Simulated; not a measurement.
# AlHSe (triplet): PBE, r2SCAN, PBE0, B3LYP, wB97M-V, B2PLYP over vertical spin and charge gaps, cc-pVDZ

How well do these functionals follow the top wave-function level for AlHSe (triplet) over vertical spin and charge gaps?

The runs use an electronic-structure code, Gaussian basis; cc-pVDZ, all electrons in the functionals, frozen cores in the correlation of double hybrids and RPA.

Plan: PBE, r2SCAN, PBE0, B3LYP, wB97M-V, B2PLYP, at charge 0, triplet; charge 0, singlet; charge 0, quintet; charge 1, doublet; charge 1, quartet.

16 further runs of the same task are left out: 10 for a known fault of the program, 6 set aside as unsound or not needed.

## Step 1: What is computed

The geometry is a PBE0/def2-TZVP stationary point (not a proven minimum). No spin-orbit coupling is included. The filled d shell of Se may be among the frozen orbitals whatever the setting's name suggests; the logs give the count.

3 atoms, charge 0, spin multiplicity 3.

Atoms are counted from 1 here; the program's logs count them from 0.

Bond lengths: Al1–Se2 2.346 Å, Al1–H3 1.607 Å. Angles: Se2–Al1–H3 111.9°.

No dispersion term is added; wB97M-V holds VV10 nonlocal correlation. B3LYP takes the VWN-RPA correlation.

The geometry shown and the zero of energy belong to the point charge 0, triplet. The yardstick, UCCSDTQ, and other wave-function levels (R restricted, U unrestricted, valence and pair active spaces) come from earlier runs.

## Step 2: PBE, charge 0, triplet

Input file in.yaml:

```yaml
crystal:
  periodic: [false, false, false]
  atoms:
    - {symbol: Al, position_ang: [0.000000, -0.119188, 1.722270]}
    - {symbol: Se, position_ang: [0.000000, 0.023721, -0.619315]}
    - {symbol: H, position_ang: [0.000000, 1.332277, 2.412440]}
basis:
  gaussian: {orbitals: cc-pVDZ}
magnetization: {spin_polarized: true, initial_magnetization: 2}
hamiltonian: {xc: {name: PBE}}
output: {orbitals: {seedname: orbitals}}
```

Launch:

```bash
$ dft run in.yaml --threads 1 --pin off --events-out ev --progress --plain --max-ram 2816MiB --backend cpu
```

The log of the run (excerpt; [...] marks lines left out):

```text
Functional definition: PBE
  name "PBE"
  cite "Perdew, Burke & Ernzerhof, Phys. Rev. Lett. 77, 3865 (1996) doi:10.1103/PhysRevLett.77.3865"
  parent pbe
[...]
550 factors; integrals over basis functions are off by at most 1.0e-3 eV
[...]
mean field -71947.19033418 eV, -2644.0104772240 hartree, gradient 9.0e-6 eV, S^2 2.002962; 5 other end points of the search recorded, 0 dependent functions left out
reference -71947.19036576 eV, -2644.0104783846 hartree; 25, 23 occupied and 25, 27 virtual orbitals, 550 factors
Total energy: -71947.19036576 eV, -2644.0104783846 hartree
```

Run time: 3.6 s. Hardware: 1 thread of AMD EPYC 7R13, shared host.

From the report: ⟨S²⟩ of the determinant 2.003 (pure triplet: 2.00).

## Step 3: PBE, charge 0, singlet

in.yaml, as its differences from that of step 2:

```diff
@@ -8,3 +8,3 @@
   gaussian: {orbitals: cc-pVDZ}
-magnetization: {spin_polarized: true, initial_magnetization: 2}
+magnetization: {spin_polarized: true, initial_magnetization: 0}
 hamiltonian: {xc: {name: PBE}}
```

Same command.

The log of the run (excerpt; [...] marks lines left out):

```text
Functional definition: PBE
  name "PBE"
  cite "Perdew, Burke & Ernzerhof, Phys. Rev. Lett. 77, 3865 (1996) doi:10.1103/PhysRevLett.77.3865"
  parent pbe
[...]
550 factors; integrals over basis functions are off by at most 1.0e-3 eV
[...]
mean field -71947.97080968 eV, -2644.0391591696 hartree, gradient 9.9e-6 eV, S^2 0.137793; 10 other end points of the search recorded, 0 dependent functions left out
reference -71947.97083973 eV, -2644.0391602739 hartree; 24, 24 occupied and 26, 26 virtual orbitals, 550 factors
Total energy: -71947.97083973 eV, -2644.0391602739 hartree
```

Run time: 7.5 s. Hardware: 1 thread of AMD EPYC 7R13, shared host.

From the report: ⟨S²⟩ of the determinant 0.138 (pure singlet: 0.00).

From charge 0, triplet: -75.3 kJ/mol.

## Step 4: PBE, charge 0, quintet

in.yaml, as its differences from that of step 3:

```diff
@@ -8,3 +8,3 @@
   gaussian: {orbitals: cc-pVDZ}
-magnetization: {spin_polarized: true, initial_magnetization: 0}
+magnetization: {spin_polarized: true, initial_magnetization: 4}
 hamiltonian: {xc: {name: PBE}}
```

The command is unchanged.

The log of the run (excerpt; [...] marks lines left out):

```text
Functional definition: PBE
  name "PBE"
  cite "Perdew, Burke & Ernzerhof, Phys. Rev. Lett. 77, 3865 (1996) doi:10.1103/PhysRevLett.77.3865"
  parent pbe
[...]
550 factors; integrals over basis functions are off by at most 1.0e-3 eV
[...]
mean field -71943.42897420 eV, -2643.8722497943 hartree, gradient 1.2e-5 eV, S^2 6.002663; 13 other end points of the search recorded, 0 dependent functions left out
reference -71943.42900930 eV, -2643.8722510842 hartree; 26, 22 occupied and 24, 28 virtual orbitals, 550 factors
Total energy: -71943.42900930 eV, -2643.8722510842 hartree
```

Run time: 5.5 s. Hardware: 1 thread of AMD EPYC 7R13, shared host.

From the report: ⟨S²⟩ of the determinant 6.003 (pure quintet: 6.00).

From charge 0, triplet: +362.9 kJ/mol.

## Step 5: PBE, charge 1, doublet

in.yaml, as its differences from that of step 4:

```diff
@@ -8,3 +8,4 @@
   gaussian: {orbitals: cc-pVDZ}
-magnetization: {spin_polarized: true, initial_magnetization: 4}
+total_charge: 1
+magnetization: {spin_polarized: true, initial_magnetization: 1}
 hamiltonian: {xc: {name: PBE}}
```

Same command.

The log of the run (excerpt; [...] marks lines left out):

```text
Functional definition: PBE
  name "PBE"
  cite "Perdew, Burke & Ernzerhof, Phys. Rev. Lett. 77, 3865 (1996) doi:10.1103/PhysRevLett.77.3865"
  parent pbe
[...]
550 factors; integrals over basis functions are off by at most 1.0e-3 eV
[...]
mean field -71939.33045351 eV, -2643.7216319370 hartree, gradient 1.2e-6 eV, S^2 0.755704; 13 other end points of the search recorded, 0 dependent functions left out
reference -71939.33048644 eV, -2643.7216331471 hartree; 24, 23 occupied and 26, 27 virtual orbitals, 550 factors
Total energy: -71939.33048644 eV, -2643.7216331471 hartree
```

Wall time 10 s (1 thread of AMD EPYC 7R13, shared host).

From the report: ⟨S²⟩ of the determinant 0.756 (pure doublet: 0.75).

From charge 0, triplet: +758.4 kJ/mol.

## Step 6: PBE, charge 1, quartet

in.yaml, as its differences from that of step 5:

```diff
@@ -9,3 +9,3 @@
 total_charge: 1
-magnetization: {spin_polarized: true, initial_magnetization: 1}
+magnetization: {spin_polarized: true, initial_magnetization: 3}
 hamiltonian: {xc: {name: PBE}}
```

Same command.

The log of the run (excerpt; [...] marks lines left out):

```text
Functional definition: PBE
  name "PBE"
  cite "Perdew, Burke & Ernzerhof, Phys. Rev. Lett. 77, 3865 (1996) doi:10.1103/PhysRevLett.77.3865"
  parent pbe
[...]
550 factors; integrals over basis functions are off by at most 1.0e-3 eV
[...]
mean field -71937.82891961 eV, -2643.6664515841 hartree, gradient 2.2e-5 eV, S^2 3.753523; 10 other end points of the search recorded, 0 dependent functions left out
reference -71937.82895345 eV, -2643.6664528274 hartree; 25, 22 occupied and 25, 28 virtual orbitals, 550 factors
Total energy: -71937.82895345 eV, -2643.6664528274 hartree
```

Wall time 4.5 s (1 thread of AMD EPYC 7R13, shared host).

From the report: ⟨S²⟩ of the determinant 3.754 (pure quartet: 3.75).

From charge 0, triplet: +903.2 kJ/mol.

## Step 7: r2SCAN, charge 0, triplet

in.yaml, as its differences from that of step 6:

```diff
@@ -8,5 +8,3 @@
   gaussian: {orbitals: cc-pVDZ}
-total_charge: 1
-magnetization: {spin_polarized: true, initial_magnetization: 3}
-hamiltonian: {xc: {name: PBE}}
-output: {orbitals: {seedname: orbitals}}
+magnetization: {spin_polarized: true, initial_magnetization: 2}
+hamiltonian: {xc: {name: r2SCAN}}
```

The command is unchanged.

The log of the run (excerpt; [...] marks lines left out):

```text
Functional definition: r2SCAN
  name "r2SCAN"
  cite "Furness, Kaplan, Ning, Perdew & Sun, J. Phys. Chem. Lett. 11, 8208 (2020) doi:10.1021/acs.jpclett.0c02405"
  cite "Furness, Kaplan, Ning, Perdew & Sun, J. Phys. Chem. Lett. 11, 9248 (2020) doi:10.1021/acs.jpclett.0c03077"
  parent r2scan
[...]
550 factors; integrals over basis functions are off by at most 1.0e-3 eV
[...]
mean field -71959.77617522 eV, -2644.4729983514 hartree, gradient 7.0e-6 eV, S^2 2.006513; 4 other end points of the search recorded, 0 dependent functions left out
reference -71959.77618747 eV, -2644.4729988013 hartree; 25, 23 occupied and 25, 27 virtual orbitals, 550 factors
Total energy: -71959.77618747 eV, -2644.4729988013 hartree
```

It took 6.5 s on 1 thread of AMD EPYC 7R13, shared host.

From the report: ⟨S²⟩ of the determinant 2.007 (pure triplet: 2.00).

## Step 8: r2SCAN, charge 0, singlet

in.yaml, as its differences from that of step 7:

```diff
@@ -8,3 +8,3 @@
   gaussian: {orbitals: cc-pVDZ}
-magnetization: {spin_polarized: true, initial_magnetization: 2}
+magnetization: {spin_polarized: true, initial_magnetization: 0}
 hamiltonian: {xc: {name: r2SCAN}}
```

The command is unchanged.

The log of the run (excerpt; [...] marks lines left out):

```text
Functional definition: r2SCAN
  name "r2SCAN"
  cite "Furness, Kaplan, Ning, Perdew & Sun, J. Phys. Chem. Lett. 11, 8208 (2020) doi:10.1021/acs.jpclett.0c02405"
  cite "Furness, Kaplan, Ning, Perdew & Sun, J. Phys. Chem. Lett. 11, 9248 (2020) doi:10.1021/acs.jpclett.0c03077"
  parent r2scan
[...]
550 factors; integrals over basis functions are off by at most 1.0e-3 eV
[...]
mean field -71960.38136839 eV, -2644.4952387901 hartree, gradient 4.1e-5 eV, S^2 0.406939; 9 other end points of the search recorded, 0 dependent functions left out
reference -71960.38138054 eV, -2644.4952392365 hartree; 24, 24 occupied and 26, 26 virtual orbitals, 550 factors
Total energy: -71960.38138054 eV, -2644.4952392365 hartree
```

Run time: 10 s. Hardware: 1 thread of AMD EPYC 7R13, shared host.

From the report: ⟨S²⟩ of the determinant 0.407 (pure singlet: 0.00).

From charge 0, triplet: -58.4 kJ/mol.

## Step 9: r2SCAN, charge 0, quintet

in.yaml, as its differences from that of step 8:

```diff
@@ -8,3 +8,4 @@
   gaussian: {orbitals: cc-pVDZ}
-magnetization: {spin_polarized: true, initial_magnetization: 0}
+magnetization: {spin_polarized: true, initial_magnetization: 4}
 hamiltonian: {xc: {name: r2SCAN}}
+output: {forces: true}
```

Same command.

The log of the run:

```text
Functional definition: r2SCAN
  name "r2SCAN"
  cite "Furness, Kaplan, Ning, Perdew & Sun, J. Phys. Chem. Lett. 11, 8208 (2020) doi:10.1021/acs.jpclett.0c02405"
  cite "Furness, Kaplan, Ning, Perdew & Sun, J. Phys. Chem. Lett. 11, 9248 (2020) doi:10.1021/acs.jpclett.0c03077"
  parent r2scan
  parameter k0 = 0.174
  parameter k1 = 0.065
  parameter a1 = 4.9479
  exchange = r2scan_x(k0 = k0, k1 = k1, a1 = a1)
  correlation = r2scan_c
550 factors; integrals over basis functions are off by at most 1.0e-3 eV
mean field evaluation 1: about -71954.4152 eV, gradient 1.1e1 eV
mean field evaluation 2: about -71947.6212 eV, gradient 2.5e1 eV
mean field evaluation 4: about -71955.9800 eV, gradient 1.9e0 eV
mean field evaluation 8: about -71956.0257 eV, gradient 3.7e-2 eV
mean field evaluation 16: about -71956.0258 eV, gradient 4.1e-5 eV
mean field evaluation 32: about -71955.3649 eV, gradient 3.2e0 eV
mean field -71956.02575296 eV, -2644.3351728752 hartree, gradient 2.5e-5 eV, S^2 6.006496; 7 other end points of the search recorded, 0 dependent functions left out
the calculation of the forces begins
reference -71956.02576591 eV, -2644.3351733510 hartree; 26, 22 occupied and 24, 28 virtual orbitals, 550 factors
Total energy: -71956.02576591 eV, -2644.3351733510 hartree
Atom 0 at     0.000000    -0.119188     1.722270 Å, force    -0.000000    -1.168167     2.453009 eV/Å
Atom 1 at     0.000000     0.023721    -0.619315 Å, force     0.000000     0.488955    -2.204184 eV/Å
Atom 2 at     0.000000     1.332277     2.412440 Å, force     0.000000     0.679212    -0.248824 eV/Å
Dipole moment:     0.000000    -0.014031    -0.722046 e Å
```

Run time: 10 s. Hardware: 1 thread of AMD EPYC 7R13, shared host.

From the report: ⟨S²⟩ of the determinant 6.006 (pure quintet: 6.00).

From charge 0, triplet: +361.9 kJ/mol.

## Step 10: r2SCAN, charge 1, doublet

in.yaml, as its differences from that of step 9:

```diff
@@ -8,4 +8,4 @@
   gaussian: {orbitals: cc-pVDZ}
-magnetization: {spin_polarized: true, initial_magnetization: 4}
+total_charge: 1
+magnetization: {spin_polarized: true, initial_magnetization: 1}
 hamiltonian: {xc: {name: r2SCAN}}
-output: {forces: true}
```

Same command.

The log of the run (excerpt; [...] marks lines left out):

```text
Functional definition: r2SCAN
  name "r2SCAN"
  cite "Furness, Kaplan, Ning, Perdew & Sun, J. Phys. Chem. Lett. 11, 8208 (2020) doi:10.1021/acs.jpclett.0c02405"
  cite "Furness, Kaplan, Ning, Perdew & Sun, J. Phys. Chem. Lett. 11, 9248 (2020) doi:10.1021/acs.jpclett.0c03077"
  parent r2scan
[...]
550 factors; integrals over basis functions are off by at most 1.0e-3 eV
[...]
mean field -71951.69817982 eV, -2644.1761374956 hartree, gradient 7.3e-6 eV, S^2 0.759802; 14 other end points of the search recorded, 0 dependent functions left out
reference -71951.69819249 eV, -2644.1761379613 hartree; 24, 23 occupied and 26, 27 virtual orbitals, 550 factors
Total energy: -71951.69819249 eV, -2644.1761379613 hartree
```

Wall time 25 s (1 thread of AMD EPYC 7R13, shared host).

From the report: ⟨S²⟩ of the determinant 0.760 (pure doublet: 0.75).

From charge 0, triplet: +779.4 kJ/mol.

## Step 11: r2SCAN, charge 1, quartet

in.yaml, as its differences from that of step 10:

```diff
@@ -9,3 +9,3 @@
 total_charge: 1
-magnetization: {spin_polarized: true, initial_magnetization: 1}
+magnetization: {spin_polarized: true, initial_magnetization: 3}
 hamiltonian: {xc: {name: r2SCAN}}
```

The command is unchanged.

The log of the run (excerpt; [...] marks lines left out):

```text
Functional definition: r2SCAN
  name "r2SCAN"
  cite "Furness, Kaplan, Ning, Perdew & Sun, J. Phys. Chem. Lett. 11, 8208 (2020) doi:10.1021/acs.jpclett.0c02405"
  cite "Furness, Kaplan, Ning, Perdew & Sun, J. Phys. Chem. Lett. 11, 9248 (2020) doi:10.1021/acs.jpclett.0c03077"
  parent r2scan
[...]
550 factors; integrals over basis functions are off by at most 1.0e-3 eV
[...]
mean field -71950.33237808 eV, -2644.1259452077 hartree, gradient 2.8e-5 eV, S^2 3.758264; 7 other end points of the search recorded, 0 dependent functions left out
reference -71950.33239086 eV, -2644.1259456771 hartree; 25, 22 occupied and 25, 28 virtual orbitals, 550 factors
Total energy: -71950.33239086 eV, -2644.1259456771 hartree
```

Run time: 7.5 s. Hardware: 1 thread of AMD EPYC 7R13, shared host.

From the report: ⟨S²⟩ of the determinant 3.758 (pure quartet: 3.75).

From charge 0, triplet: +911.2 kJ/mol.

## Step 12: PBE0, charge 0, triplet

in.yaml, as its differences from that of step 11:

```diff
@@ -8,4 +8,4 @@
   gaussian: {orbitals: cc-pVDZ}
-total_charge: 1
-magnetization: {spin_polarized: true, initial_magnetization: 3}
-hamiltonian: {xc: {name: r2SCAN}}
+magnetization: {spin_polarized: true, initial_magnetization: 2}
+hamiltonian: {xc: {name: PBE0}}
+output: {orbitals: {seedname: orbitals}}
```

The command is unchanged.

The log of the run (excerpt; [...] marks lines left out):

```text
Functional definition: PBE0
  name "PBE0"
  cite "Adamo & Barone, J. Chem. Phys. 110, 6158 (1999) doi:10.1063/1.478522"
  cite "Perdew, Burke & Ernzerhof, Phys. Rev. Lett. 77, 3865 (1996) doi:10.1103/PhysRevLett.77.3865"
  parent pbe
[...]
550 factors; integrals over basis functions are off by at most 1.0e-3 eV
[...]
mean field -71950.00674142 eV, -2644.1139782810 hartree, gradient 8.9e-6 eV, S^2 2.004629; 1 other end points of the search recorded, 0 dependent functions left out
reference -71950.00676524 eV, -2644.1139791565 hartree; 25, 23 occupied and 25, 27 virtual orbitals, 550 factors
Total energy: -71950.00676524 eV, -2644.1139791565 hartree
```

It took 3.2 s on 1 thread of AMD EPYC 7R13, shared host.

From the report: ⟨S²⟩ of the determinant 2.005 (pure triplet: 2.00).

## Step 13: PBE0, charge 0, singlet

in.yaml, as its differences from that of step 12:

```diff
@@ -8,3 +8,3 @@
   gaussian: {orbitals: cc-pVDZ}
-magnetization: {spin_polarized: true, initial_magnetization: 2}
+magnetization: {spin_polarized: true, initial_magnetization: 0}
 hamiltonian: {xc: {name: PBE0}}
```

The command is unchanged.

The log of the run (excerpt; [...] marks lines left out):

```text
Functional definition: PBE0
  name "PBE0"
  cite "Adamo & Barone, J. Chem. Phys. 110, 6158 (1999) doi:10.1063/1.478522"
  cite "Perdew, Burke & Ernzerhof, Phys. Rev. Lett. 77, 3865 (1996) doi:10.1103/PhysRevLett.77.3865"
  parent pbe
[...]
550 factors; integrals over basis functions are off by at most 1.0e-3 eV
[...]
mean field -71950.54850035 eV, -2644.1338875545 hartree, gradient 2.6e-5 eV, S^2 0.415560; 5 other end points of the search recorded, 0 dependent functions left out
reference -71950.54852367 eV, -2644.1338884115 hartree; 24, 24 occupied and 26, 26 virtual orbitals, 550 factors
Total energy: -71950.54852367 eV, -2644.1338884115 hartree
```

Wall time 5.5 s (1 thread of AMD EPYC 7R13, shared host).

From the report: ⟨S²⟩ of the determinant 0.416 (pure singlet: 0.00).

From charge 0, triplet: -52.3 kJ/mol.

## Step 14: PBE0, charge 0, quintet

in.yaml, as its differences from that of step 13:

```diff
@@ -8,4 +8,4 @@
   gaussian: {orbitals: cc-pVDZ}
-magnetization: {spin_polarized: true, initial_magnetization: 0}
+magnetization: {spin_polarized: true, initial_magnetization: 4}
 hamiltonian: {xc: {name: PBE0}}
-output: {orbitals: {seedname: orbitals}}
+output: {forces: true, orbitals: {seedname: orbitals}}
```

The command is unchanged.

The log of the run:

```text
Functional definition: PBE0
  name "PBE0"
  cite "Adamo & Barone, J. Chem. Phys. 110, 6158 (1999) doi:10.1063/1.478522"
  cite "Perdew, Burke & Ernzerhof, Phys. Rev. Lett. 77, 3865 (1996) doi:10.1103/PhysRevLett.77.3865"
  parent pbe
  parameter a = 0.25
  parameter kappa = 0.804
  parameter beta = 0.06672455060314922
  exchange = (1 - a)*pbe_x(kappa = kappa, mu = beta*pi^2/3) + a*exact_x
  correlation = pbe_c(beta = beta)
550 factors; integrals over basis functions are off by at most 1.0e-3 eV
mean field evaluation 1: about -71944.7794 eV, gradient 1.1e1 eV
mean field evaluation 2: about -71940.3146 eV, gradient 2.1e1 eV
mean field evaluation 4: about -71946.1758 eV, gradient 9.0e-1 eV
mean field evaluation 8: about -71946.2081 eV, gradient 9.5e-2 eV
mean field evaluation 16: about -71946.2083 eV, gradient 3.4e-4 eV
mean field evaluation 32: about -71946.1410 eV, gradient 2.4e0 eV
mean field -71946.20832918 eV, -2643.9743892059 hartree, gradient 1.5e-5 eV, S^2 6.004292; 3 other end points of the search recorded, 0 dependent functions left out
the calculation of the forces begins
reference -71946.20835550 eV, -2643.9743901732 hartree; 26, 22 occupied and 24, 28 virtual orbitals, 550 factors
Total energy: -71946.20835550 eV, -2643.9743901732 hartree
Atom 0 at     0.000000    -0.119188     1.722270 Å, force    -0.000000    -0.942137     2.669518 eV/Å
Atom 1 at     0.000000     0.023721    -0.619315 Å, force    -0.000000     0.463406    -2.384318 eV/Å
Atom 2 at     0.000000     1.332277     2.412440 Å, force     0.000000     0.478731    -0.285200 eV/Å
Dipole moment:     0.000000    -0.029523    -0.822306 e Å
```

It took 3.6 s on 1 thread of AMD EPYC 7R13, shared host.

From the report: ⟨S²⟩ of the determinant 6.004 (pure quintet: 6.00).

From charge 0, triplet: +366.5 kJ/mol.

## Step 15: PBE0, charge 1, doublet

in.yaml, as its differences from that of step 14:

```diff
@@ -8,4 +8,5 @@
   gaussian: {orbitals: cc-pVDZ}
-magnetization: {spin_polarized: true, initial_magnetization: 4}
+total_charge: 1
+magnetization: {spin_polarized: true, initial_magnetization: 1}
 hamiltonian: {xc: {name: PBE0}}
-output: {forces: true, orbitals: {seedname: orbitals}}
+output: {orbitals: {seedname: orbitals}}
```

Launched as before.

The log of the run (excerpt; [...] marks lines left out):

```text
Functional definition: PBE0
  name "PBE0"
  cite "Adamo & Barone, J. Chem. Phys. 110, 6158 (1999) doi:10.1063/1.478522"
  cite "Perdew, Burke & Ernzerhof, Phys. Rev. Lett. 77, 3865 (1996) doi:10.1103/PhysRevLett.77.3865"
  parent pbe
[...]
550 factors; integrals over basis functions are off by at most 1.0e-3 eV
[...]
mean field -71941.97265421 eV, -2643.8187310217 hartree, gradient 7.3e-6 eV, S^2 0.757498; 2 other end points of the search recorded, 0 dependent functions left out
reference -71941.97267897 eV, -2643.8187319315 hartree; 24, 23 occupied and 26, 27 virtual orbitals, 550 factors
Total energy: -71941.97267897 eV, -2643.8187319315 hartree
```

It took 3.9 s on 1 thread of AMD EPYC 7R13, shared host.

From the report: ⟨S²⟩ of the determinant 0.757 (pure doublet: 0.75).

From charge 0, triplet: +775.2 kJ/mol.

Orbitals, density, ELF and potential are computed afterwards from the orbital file.

Frontier orbitals at PBE0/cc-pVDZ (alpha spin), with the share of their density that lies nearest to each atom:

```
orbital  energy (eV)                      lies on
   HOMO       -13.21           Se2 89 %; Al1 10 %
   LUMO        -9.98  Al1 66 %; Se2 18 %; H3 16 %
```

ELF in a plane through or near 3 of the atoms.

Ten even steps from '0' (0.00) to '9' (1.00):
```
0000000000000000000000000000
0000000000000000000000000000
0000000000012221100000000000
0000000000234443221000000000
0000000001356643344310000000
0000011123576200048871000000
0000123344683134138994100000
0001345556781376228997300000
0003575223683477249999610000
0014774353364123289999830000
0015762655265201899999930000
0015773665254225999999830000
0014676333452103999999710000
0002577656541002999998400000
0001356666531000799995100000
0000112333210000134420000000
0000001111000000000000000000
0000000000000000000000000000
0000000000000000000000000000
0000000000000000000000000000
```
The map spans 8.8 Å across and 6.6 Å up, centred on the molecule. Atoms in the plane (x, y in Å): Al1 (0.3, 0.7), Se2 (-1.8, -0.2), H3 (1.5, -0.4).

On the surface of density 0.002 e/bohr³ the electrostatic potential runs from 3.98 V near Se2 to 11.38 V near Al1.

The spin density lies nearest to Se2 89 %; Al1 7 %.

(Continued in part 2 of 3.)
